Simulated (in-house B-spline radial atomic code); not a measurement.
# Nb²⁵⁺: ionisation energy by several methods

How far do functionals differ on the ionisation energy of Nb²⁵⁺? Each run solves Nb²⁵⁺ and then the next ion ([Ne] 3s2 3p3).

Method: non-relativistic, several functionals, spin-polarised, exact exchange averaged over the configuration; spherical all-electron atom at the radial basis limit. Code: in-house B-spline radial atomic code version 1.

### Step 1. The system

| Property | Result |
| --- | --- |
| element | niobium (Z = 41) |
| charge | +25 |
| electrons | 16 |
| configuration | [Ne] 3s2 3p4 |
| nucleus | point |

The outer shells:

[Ne] 3s2 3p4
```
[Ne] core
3s [↑↓]
3p [↑↓][↑ ][↑ ]
```

Where spins are not typed, each open shell is filled with up spins first.

### Step 2. BHandHLYP, a global hybrid

Settings of the run:

```ini
Z = 41
electrons = 16.0
configuration = [Ne] 3s2 3p4
hamiltonian = nr
method = bhandhlyp
spin_polarised = True
exact_exchange = averaged over the configuration
```

The run is started by

```sh
> python run_scf.py task.json out
```

The settings of every run stand in task.json; they run in order.

Main fields of the result record, rounded:

```text
{
  "status": "converged",
  "scf [iteration, energy, orbital gradient]": [
    [1, -3315.4490753, 4.7],
    [2, -3340.69829373, 0.446],
    [3, -3340.92772064, 0.201],
    [4, -3340.97405849, 0.0902],
    [5, -3340.98561596, 0.00922],
    [6, -3340.98574144, 3.57e-05],
    [7, -3340.98574144, 1.35e-06],
    [8, -3340.98574144, 3.13e-08]
  ],
  "energy [hartree]": {"total": -3340.98574144, "kinetic": 3340.25501544, "nuclear": -7219.73114892, "coulomb": 618.24946226, "exact_exchange": -39.1681059294, "xc": -40.5909642897},
  "orbitals [hartree, bohr; first row names the columns]": [
    ["name", "occ", "eps", "<r>", "<r^2>", "<1/r>", "r_max", "density_at_nucleus", "spin_orbit_zeta"],
    ["1s up", 1.0, -722.45291, 0.037198, 0.001852, 40.486, 0.024604, 21398.0, "-"],
    ["1s down", 1.0, -722.28086, 0.037192, 0.0018513, 40.492, 0.024601, 21404.0, "-"],
    ["2s up", 1.0, -135.89758, 0.16077, 0.030315, 9.2302, 0.13682, 2214.4, "-"],
    ["2s down", 1.0, -135.77816, 0.16063, 0.030246, 9.2339, 0.13684, 2214.8, "-"],
    ["2p up", 3.0, -128.43246, 0.13782, 0.023056, 9.1903, 0.10776, "-", 2.2575],
    ["2p down", 3.0, -128.22791, 0.13796, 0.023098, 9.1807, 0.10791, "-", 2.251],
    ["3s up", 1.0, -49.947939, 0.39996, 0.1816, 3.6369, 0.37555, 510.6, "-"],
    ["3s down", 1.0, -49.271231, 0.40127, 0.18279, 3.618, 0.376, 503.95, "-"],
    ["3p up", 3.0, -47.141565, 0.38614, 0.17152, 3.5706, 0.35875, "-", 0.50272],
    ["3p down", 1.0, -46.721959, 0.38671, 0.17214, 3.5696, 0.35892, "-", 0.50365]
  ],
  "sum_r [bohr^k]": {"-1": 176.091, "1": 3.569471, "2": 1.253816},
  "density_at_nucleus [bohr^-3]": 48246.04,
  "spin_density_at_nucleus [bohr^-3]": -0.09074,
  "mass_velocity [hartree]": -225.6778,
  "darwin [hartree]": 165.4612,
  "radius_at_0.001 [bohr]": 1.072,
  "radius_enclosing_fraction [bohr]": {"0.5": 0.1665, "0.9": 0.4719, "0.99": 0.692},
  "slater [hartree]": {
    "F0(3s up,3s up)": 2.243,
    "F0(3s up,3s down)": 2.2393,
    "F0(3s up,3p up)": 2.2808,
    "G1(3s up,3p up)": 1.4795,
    "F0(3s up,3p down)": 2.2792,
    "F0(3s down,3s down)": 2.2357,
    "F0(3s down,3p up)": 2.2769,
    "F0(3s down,3p down)": 2.2754,
    "G1(3s down,3p down)": 1.4764,
    "F0(3p up,3p up)": 2.3272,
    "F2(3p up,3p up)": 1.1795,
    "F0(3p up,3p down)": 2.3255,
    "F2(3p up,3p down)": 1.1778,
    "F0(3p down,3p down)": 2.3239,
    "F2(3p down,3p down)": 1.1761
  },
  "ionisation_energy [hartree]": 47.2153267
}
```

It took 0.29 s on 1 thread, shared host.

The run also solves the next ion with the same method; the record keeps the difference, ionisation_energy. radius_at_0.001 is where the density falls to 0.001 electrons per bohr³.

Radial density 4πr²n(r) and radial functions P(r) = rR(r):

```
r (bohr)      4πr²n  3s down  3p down
 0.00224      2.531   0.1624   0.0045
 0.00315      4.646   0.2198   0.0086
 0.00442      8.244   0.2921   0.0166
 0.00620      14.02   0.3791   0.0314
 0.00870      22.51   0.4756   0.0588
  0.0122      33.30   0.5662   0.1076
  0.0171      44.08   0.6206   0.1910
  0.0240      50.49   0.5889   0.3260
  0.0338      48.93   0.4035   0.5267
  0.0474      43.42   0.0222   0.7751
  0.0665      45.70  -0.5137   0.9998
  0.0933      57.43  -0.9793   1.0321
   0.131      56.46  -0.9680   0.6426
   0.184      32.88  -0.1698  -0.2611
   0.258      18.92   1.0908  -1.3219
   0.362      20.59   1.8175  -1.7969
   0.508      10.78   1.3930  -1.3128
   0.713      1.507   0.5201  -0.4968
    1.00    0.03910   0.0816  -0.0826
    1.40  0.0001046   0.0040  -0.0045
```

On the record's full grid the radial density has clear maxima near r = 0.029, 0.11, 0.36 bohr.

### Step 3. r2SCAN0, a global hybrid

Changes to the settings of step 2:

```diff
@@ -4,3 +4,3 @@
 hamiltonian = nr
-method = bhandhlyp
+method = r2scan0
 spin_polarised = True
```

Result record:

```text
{
  "status": "converged",
  "iterations": 6,
  "energy [hartree]": {"total": -3340.80118262, "kinetic": 3340.10531094, "nuclear": -7219.50939939, "coulomb": 618.470053065, "exact_exchange": -19.5848169173, "xc": -60.28233032},
  "orbitals [hartree, bohr; first row names the columns]": [
    ["name", "occ", "eps", "<r>"],
    ["1s up", 1.0, -720.79445, 0.037207],
    ["1s down", 1.0, -720.61052, 0.0372],
    ["2s up", 1.0, -135.26277, 0.16075],
    ["2s down", 1.0, -135.17857, 0.16063],
    ["2p up", 3.0, -127.88936, 0.13785],
    ["2p down", 3.0, -127.70548, 0.13794],
    ["3s up", 1.0, -49.702352, 0.39989],
    ["3s down", 1.0, -49.10241, 0.4014],
    ["3p up", 3.0, -46.941216, 0.38612],
    ["3p down", 1.0, -46.45805, 0.38712]
  ],
  "sum_r [bohr^k]": {"-1": 176.0856, "1": 3.569954, "2": 1.253897},
  "ionisation_energy [hartree]": 47.1735598
}
```

Wall time 0.45 s (1 thread, shared host).

Meta-GGA runs start from a PBE run whose iterations are not counted.

### Step 4. PBE0, a global hybrid

Changes to the settings of step 3:

```diff
@@ -4,3 +4,3 @@
 hamiltonian = nr
-method = r2scan0
+method = pbe0
 spin_polarised = True
```

Result record:

```text
{
  "status": "converged",
  "iterations": 8,
  "energy [hartree]": {"total": -3340.58581571, "kinetic": 3339.9015918, "nuclear": -7219.37354294, "coulomb": 618.530575622, "exact_exchange": -19.5820883637, "xc": -60.0623518257},
  "orbitals [hartree, bohr; first row names the columns]": [
    ["name", "occ", "eps", "<r>"],
    ["1s up", 1.0, -719.65337, 0.037201],
    ["1s down", 1.0, -719.51229, 0.037196],
    ["2s up", 1.0, -134.87749, 0.1609],
    ["2s down", 1.0, -134.77741, 0.16079],
    ["2p up", 3.0, -127.57322, 0.13792],
    ["2p down", 3.0, -127.41104, 0.13799],
    ["3s up", 1.0, -49.550384, 0.39999],
    ["3s down", 1.0, -49.032356, 0.4011],
    ["3p up", 3.0, -46.870133, 0.38584],
    ["3p down", 1.0, -46.478009, 0.38654]
  ],
  "sum_r [bohr^k]": {"-1": 176.0823, "1": 3.568953, "2": 1.253127},
  "ionisation_energy [hartree]": 47.2238278
}
```

It took 0.22 s on 1 thread, shared host.

### Step 5. All methods side by side

| method | rung | total energy (hartree) | ΔSCF (eV) | −ε highest (eV) | ΔSCF less tabulated (eV) |
| --- | --- | --- | --- | --- | --- |
| BHandHLYP | global hybrid | -3340.9857 | 1284.79 | 1271.37 (3p down) | -8.91 |
| r2SCAN0 | global hybrid | -3340.8012 | 1283.66 | 1264.19 (3p down) | -10.04 |
| PBE0 | global hybrid | -3340.5858 | 1285.03 | 1264.73 (3p down) | -8.67 |

What this shows: Against the tabulated ionisation energy, 1293.7 ± 1.8 eV (semi-empirical; NIST Atomic Spectra Database), the best here is PBE0 (-8.67 eV) and the worst r2SCAN0 (-10.04 eV, or 0.78 %). All methods miss on the same side by much the same amount, which points to something that they share. These runs lack relativity altogether, which can outweigh the gaps between the methods, so the nearest may be so by luck. These runs leave out relativity, which matters at this nuclear charge. Open shells are averaged (over orientations, and over spins where the run is restricted), while tables refer to the lowest levels.

What each method cost (CPU seconds, one thread, shared host; runs marked * also made radial tables):

| method | CPU time | miss (eV) |
| --- | --- | --- |
| PBE0 | 0.22 s | -8.67 |
| BHandHLYP* | 0.29 s | -8.91 |
| r2SCAN0 | 0.45 s | -10.04 |
